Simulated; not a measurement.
# TiH2: single point

Aim: for TiH2, 2 runs in a chain (single point).

Program: an electronic-structure code. Level of theory: DFT LDA, scalar-relativistic, plane waves, PAW. These are calculated values, not measurements.

### 1 The starting structure

It takes space group I4/mmm (No. 139, tetragonal). Conventional cell: a = 3.193 Å, b = 3.193 Å, c = 4.267 Å, α = 90.00°, β = 90.00°, γ = 90.00°. Ti (site symmetry 4/mmm) has 8 H at 1.92 Å as nearest neighbours. Around H (site symmetry -4m2) lie 4 Ti at 1.92 Å.

Coordinates:

```cif
data_structure
_symmetry_space_group_name_H-M 'I4/mmm'
_symmetry_Int_Tables_number 139
_cell_length_a 3.1930
_cell_length_b 3.1930
_cell_length_c 4.2670
_cell_angle_alpha 90.000
_cell_angle_beta 90.000
_cell_angle_gamma 90.000
_cell_volume 43.50
loop_
_atom_site_label
_atom_site_type_symbol
_atom_site_symmetry_multiplicity
_atom_site_Wyckoff_symbol
_atom_site_fract_x
_atom_site_fract_y
_atom_site_fract_z
_atom_site_occupancy
Ti1 Ti 2 a 0.00000 0.00000 0.00000 1
H1 H 4 d 0.00000 0.50000 0.25000 1
```

The structure rests on an entry of the Crystallography Open Database; cell or positions may have been set otherwise for this series.

### 2 Single point: TiH2, no spin

input.yaml reads:

```yaml
crystal:
  lattice:
    - [-1.5965, 1.5965, 2.1335]
    - [1.5965, -1.5965, 2.1335]
    - [1.5965, 1.5965, -2.1335]
  atoms:
    - { symbol: Ti, position: [0.0, 0.0, 0.0] }
    - { symbol: H, position: [0.75, 0.25, 0.5] }
    - { symbol: H, position: [0.25, 0.75, 0.5] }
scf:
  occupations: { method: gaussian, width: 0.1 }
output:
  forces: true
  stress: true
  eigenvalues: true
  efg: {}
  bader: true
  write_density: true
  write_potential: true
  elf: true
  volumetric_format: npy
kpoints:
  mp_grid: { grid: [20, 20, 20] }
hamiltonian:
  xc: lda
```

Started as:

```console
$ dft run input.yaml --threads 8 --pin off --max-ram 20480MiB --backend cpu --events-out ev --progress --plain --runs-dir out
```

Output:

```text
Warning: RAYON_NUM_THREADS=8 ignored (pool sized by the plan → 8); use --threads N
Engine: dft, aarch64-unknown-linux-gnu
Pseudopotentials: kind: paw
Pseudopotential: Ti, paw, valence charge 12, recommended cutoff 420 eV (normal), Ti.paw
Pseudopotential: H, paw, valence charge 1, recommended cutoff 420 eV (normal), H.paw
Functional definition: SPW92
  exchange = slater_x
  correlation = pw_c
Crystal: 3 atoms, lattice volume = 21.752 Å³
Basis set: ecut = 420 eV, 427 PW (Γ)
Bands: 11, of which v1, the nominal top of the filled ones, is band 7 counted from 1 (6 counted from 0)
Symmetry: 16 space group operations
Space group: I4/mmm (ITA 139), of the structure as read, at distance tolerance 2.8e-5 Å
k-points: 641 of 8000
Non-local potential: Ti, projectors of the file, l = 0: 3, l = 1: 2, l = 2: 3, l = 3: 1
Non-local potential: H, projectors of the file, l = 0: 2, l = 1: 1
PAW form: soft (Blöchl's): semilocal exchange-correlation on the pseudo side does not see the compensation charge
PAW frozen core: Ti, regenerated for the run's functional, and the local potential with it (the file was generated under x = pbe(κ = 0.804, μ = 0.2195149727645171), c = pbe(β = 0.06672455060314922))
PAW one-centre angular grid: Ti, 590 points (default); XC on 64 Gauss nodes
PAW one-centre angular grid: H, 110 points (default); XC on 64 Gauss nodes
Initial density: superposition of atomic densities (neutral atoms: chi_scale 0, normalization atom), corrected by the library's trained network
Initial wavefunctions: pseudopotential atomic-orbital guess
Functional: x = slater, c = lda
SCF iter   1: F=—  HF=-2483.351232 eV  |F-HF|=—  |Δ(HF+E_count)|=         —  Δρ=1.37e-2  dr2=2.70e-2  ethr=1.77e-3  ⟨swp⟩=4.2  Hψ=36406  notcnv=0
preconditioner: auto → none  [metal: Δε(μ)=0.002 eV  Ē_g=6.788 eV  σ=0.100 eV  W_gap=0.01  n_scr=8 (ndim 8)  ℏωp=19.5 eV  f_vac=0.000  D(μ)=1.43/eV (n_scr^D=14)  sad-step TF]
SCF iter   2: F=—  HF=-2483.343821 eV  |F-HF|=—  |Δ(HF+E_count)|=   7.41e-3  Δρ=7.38e-3  dr2=7.58e-3  ethr=1.93e-4  ⟨swp⟩=1.0  Hψ=12179  notcnv=0
SCF iter   3: F=—  HF=-2483.341463 eV  |F-HF|=—  |Δ(HF+E_count)|=   2.36e-3  Δρ=2.14e-3  dr2=1.03e-3  ethr=5.42e-5  ⟨swp⟩=2.0  Hψ=11510  notcnv=0
SCF iter   4: F=—  HF=-2483.341110 eV  |F-HF|=—  |Δ(HF+E_count)|=   3.53e-4  Δρ=4.51e-4  dr2=1.68e-5  ethr=7.34e-6  ⟨swp⟩=2.8  Hψ=11525  notcnv=0
SCF iter   5: F=—  HF=-2483.341115 eV  |F-HF|=—  |Δ(HF+E_count)|=   5.33e-6  Δρ=5.59e-5  dr2=3.16e-7  ethr=1.20e-7  ⟨swp⟩=2.3  Hψ=8655  notcnv=0
SCF iter   6: F=-2483.341115 eV  HF=-2483.341115 eV  |F-HF|=4.96e-10  |Δ(HF+E_count)|=   3.17e-8  Δρ=3.82e-6  dr2=1.26e-9  ethr=7.14e-10  ⟨swp⟩=8.2  Hψ=43498  notcnv=0
SCF 1 converged in 6 iterations: F = -2483.341115 eV  dr2 = 1.26e-9
SCF converged after 6 iterations
Free energy (F): -2483.341115 eV
Harris-Foulkes:  -2483.341115 eV  (|F-HF|=4.96e-10)
Internal energy: -2483.333848 eV  (E = F + TS)
E sigma→0 (E₀):  -2483.337482 eV
Entropy (-TS):   -0.007267 eV (-2.422 meV/atom)
Fermi energy:    11.607716 eV
--- Per-component energies (eV) ---
  E_band       = -175.435684
  E_kinetic    = 301.347711
  E_local      = -887.617253  (includes V_loc(G=0)·N_el)
  E_nonlocal   = 14.212278
  E_hartree    = 358.033349
  E_xc         = -115.897503
  E_vxc        = -146.779190  (∫ρ·V_xc dr)
  E_paw        = -999.852087  (= ΣΔE_a)
  E_vpaw       = -172.664693  (= ΣTr[D̂ρ^β])
  E_aug_tail   = -0.002195  (compensation charges beyond the density's cutoff)
  E_ewald      = -1153.884098
  E_core_change = 0.325950  (= ΣΔE_core)
  E_smearing   = -0.007267  (= −TS)
  E_closure    = -0.000000  (closes the sum)
  Σ components = -2483.341115   (vs F -2483.341115, Δ=0.00e0)
--- Forces (eV/Å), atoms counted from 1 ---
  atom   1  Ti    -0.00000000     0.00000000     0.00000000
  atom   2  H      0.00000000    -0.00000000     0.00000000
  atom   3  H      0.00000000    -0.00000000     0.00000000
  max |Σ_I F_I| component: 3.25e-19 eV/Å
--- Stress (GPa, compression-positive) ---
       -8.841233       0.000000       0.000000
        0.000000      -8.841233       0.000000
        0.000000       0.000000      -9.096163
  P = ⅓ Tr σ = -8.9262 GPa (-89.262 kbar)
--- PAW observables at the nuclei: V_zz in 10²¹ V/m², potentials from the cell's mean, atoms counted from 1 ---
  atom   1  Ti V_zz =    -0.302774   η = 0.0000   by run symmetry: allowed
            electrostatic potential = -2529.003732 V   contact ρ = none
  atom   2  H  V_zz =    -0.010776   η = 0.0000   by run symmetry: allowed
            electrostatic potential = -45.015720 V   contact ρ = none
  atom   3  H  V_zz =    -0.010776   η = 0.0000   by run symmetry: allowed
            electrostatic potential = -45.015720 V   contact ρ = none
--- Band table (eV; the first three rows and the last of 641) ---
  k-point 0: bands = ["-45.0005", "-21.3914", "-21.3914", "-21.3687", "1.2224", "11.2544", "11.2544", "11.5121", "12.4453", "12.8987", "13.2914"]
  k-point 1: bands = ["-44.9987", "-21.4017", "-21.3939", "-21.3722", "1.3029", "10.6618", "11.2994", "11.5462", "12.8547", "13.0910", "13.2822"]
  k-point 2: bands = ["-44.9934", "-21.4314", "-21.4012", "-21.3825", "1.5412", "9.7755", "11.4336", "11.6484", "12.6849", "13.2919", "14.1296"]
  k-point 640: bands = ["-44.9137", "-21.7610", "-21.5488", "-21.5488", "5.4710", "7.1120", "8.6943", "13.9997", "14.0311", "14.0311", "18.7220"]
--- Bader charges: 3 sites ---
  site symbol  charge [e]  shift [e]
     0     Ti      1.3059     0.0003
     1      H     -0.6530     0.0001
     2      H     -0.6530     0.0001
  estimated error of the sums over rays = 3.6e-4 e
```

It took 3.1 s on 8 threads of Arm Neoverse V2, shared host; peak memory 0.49 GiB.

Per atom:

```
atom  Bader charge (e)  Bader volume (Å³)
 Ti1             +1.31               10.4
  H2             -0.65                5.7
  H3             -0.65                5.7
```

Axes a, b and c in the maps are those of this run's conventional cell (a, b, c = 3.193, 3.193, 4.267 Å).

Density in a lattice plane of the grid's cell (edges 3.19 and 4.27 Å, at 0.000 of the third edge), which holds Ti and H.

Ten even steps from ' ' (0.09 e/Å³) to '@' (10.16 e/Å³):
```
@@%%**--..                  ..--**%%
**++==::                      ::==++
::::..                          ..::
                  ..                
                ......              
                  ..                
                                    
                                    
                                    
                                    
                                    
                                    
                                    
                  ..                
                ......              
                  ..                
::::..                          ..::
**++==::                      ::==++
@@%%**--..                  ..--**%%
@@@@##==::                  ::==##@@
```
Columns run along the first of these edges and rows up along the second, over one cell in 18 and 20 even steps from the bottom left corner. Atoms in the plane (fractional): Ti at (0.00, 0.00), H at (0.50, 0.75), H at (0.50, 0.25).

ELF in the same plane.

Values, 12 rows by 8 columns:
```
0.42 0.63 0.23 0.27 0.62 0.27 0.23 0.63
0.53 0.37 0.15 0.81 0.97 0.81 0.15 0.37
0.13 0.12 0.38 0.97 1.00 0.97 0.39 0.12
0.16 0.21 0.50 0.90 0.97 0.90 0.50 0.21
0.27 0.29 0.35 0.52 0.62 0.52 0.35 0.29
0.31 0.29 0.27 0.24 0.24 0.24 0.27 0.29
0.27 0.29 0.35 0.52 0.62 0.52 0.35 0.29
0.16 0.21 0.50 0.90 0.97 0.90 0.50 0.21
0.13 0.12 0.39 0.97 1.00 0.97 0.38 0.12
0.53 0.37 0.15 0.81 0.97 0.81 0.15 0.37
0.42 0.63 0.23 0.27 0.62 0.27 0.23 0.63
0.00 0.49 0.36 0.10 0.24 0.10 0.36 0.49
```
Columns run along the first of these edges and rows up along the second, over one cell in 8 and 12 even steps from the bottom left corner. Atoms in the plane (fractional): Ti at (0.00, 0.00), H at (0.50, 0.75), H at (0.50, 0.25).

Both are smooth fields of the valence electrons: close to the nuclei they are not physical.

Outside the cores ELF peaks at 1.00 at H.

### 3 Single point

It takes the final geometry of step 2: a supercell is built.

input.yaml reads:

```yaml
crystal:
  lattice:
    - [-3.193, 3.193, 4.267]
    - [3.193, -3.193, 4.267]
    - [3.193, 3.193, -4.267]
  atoms:
    - { symbol: Ti, position: [0.0, 0.0, 0.0] }
    - { symbol: Ti, position: [0.0, 0.0, 0.5] }
    - { symbol: Ti, position: [0.0, 0.5, 0.0] }
    - { symbol: Ti, position: [0.0, 0.5, 0.5] }
    - { symbol: Ti, position: [0.5, 0.0, 0.0] }
    - { symbol: Ti, position: [0.5, 0.0, 0.5] }
    - { symbol: Ti, position: [0.5, 0.5, 0.0] }
    - { symbol: Ti, position: [0.5, 0.5, 0.5] }
    - { symbol: H, position: [0.375, 0.125, 0.25] }
    - { symbol: H, position: [0.375, 0.125, 0.75] }
    - { symbol: H, position: [0.375, 0.625, 0.25] }
    - { symbol: H, position: [0.375, 0.625, 0.75] }
    - { symbol: H, position: [0.875, 0.125, 0.25] }
    - { symbol: H, position: [0.875, 0.125, 0.75] }
    - { symbol: H, position: [0.875, 0.625, 0.25] }
    - { symbol: H, position: [0.875, 0.625, 0.75] }
    - { symbol: H, position: [0.125, 0.375, 0.25] }
    - { symbol: H, position: [0.125, 0.375, 0.75] }
    - { symbol: H, position: [0.125, 0.875, 0.25] }
    - { symbol: H, position: [0.125, 0.875, 0.75] }
    - { symbol: H, position: [0.625, 0.375, 0.25] }
    - { symbol: H, position: [0.625, 0.375, 0.75] }
    - { symbol: H, position: [0.625, 0.875, 0.25] }
    - { symbol: H, position: [0.625, 0.875, 0.75] }
scf:
  occupations: { method: gaussian, width: 0.1 }
output:
  forces: true
  stress: true
  core_levels: { shells: { Ti: "2p" }, counted_from: fermi_level }
kpoints:
  mp_grid: { grid: [10, 10, 10] }
hamiltonian:
  xc: lda
```

Started as:

```console
$ dft run input.yaml --threads 8 --pin off --max-ram 20480MiB --backend cpu --events-out ev --progress --plain --runs-dir out
```

Output (excerpt; [...] marks lines left out):

```text
Warning: RAYON_NUM_THREADS=8 ignored (pool sized by the plan → 8); use --threads N
[...]
[... 4 set-up lines as earlier in the session ...]
[...]
Crystal: 24 atoms, lattice volume = 174.013 Å³
Basis set: ecut = 420 eV, 3415 PW (Γ)
Bands: 80, of which v1, the nominal top of the filled ones, is band 56 counted from 1 (55 counted from 0)
Symmetry: 128 space group operations
Space group: I4/mmm (ITA 139), of the structure as read, at distance tolerance 5.6e-5 Å
k-points: 102 of 1000
[...]
SCF iter   1: F=—  HF=-19866.808477 eV  |F-HF|=—  |Δ(HF+E_count)|=         —  Δρ=1.37e-2  dr2=2.17e-1  ethr=1.77e-3  ⟨swp⟩=5.4  Hψ=31145  notcnv=0
[...]
  atom   8  Ti     0.00000000     0.00000000     0.00000000
[...]
--- Stress (GPa, compression-positive) ---
       -8.841178       0.000000      -0.000000
        0.000000      -8.841178       0.000000
       -0.000000       0.000000      -9.096097
  P = ⅓ Tr σ = -8.9262 GPa (-89.262 kbar)
--- Band table (eV; the first three rows and the last of 102) ---
[...]
--- Core levels from the Fermi level (as output.core_levels.counted_from types it; a hole's nearest image at 6.2 Å) ---
  the holes have no spin: the levels are from a Fermi level or over no gap that is told, and spin could raise a moment that the run has not. Unless the cell is a magnet or has open f shells, set output.core_levels.add_spin: always
  atom         alike  shell      binding/eV   shift/eV difference/eV images/eV   SCF
  Ti 0             8     2p         453.839     +0.000       453.839         –     9
  the dataset of Ti with a 2p hole: scattering error 0.003 eV; free atom: scalar-relativistic, large and small components
  the two lines of Ti's 2p: 2p1/2 +3.743 eV and 2p3/2 -1.871 eV off its levels, 1 : 2 in strength
```

It took 23 s on 8 threads of Arm Neoverse V2, shared host; peak memory 1.7 GiB.

### 4 Results

| step | k mesh | volume (Å³/atom) | pressure (GPa) | energy above the lowest (meV/atom) | gap on the mesh (eV) | time |
| --- | --- | --- | --- | --- | --- | --- |
| 2 | 20×20×20 | 7.25 | -8.9 | 0.0 | 0.00 | 3.1 s |
| 3 | 10×10×10 | 7.25 | -8.9 | 0.0 | 0.00 | 23 s |

In words: The values hold for the settings typed; their convergence was not tested in this session.
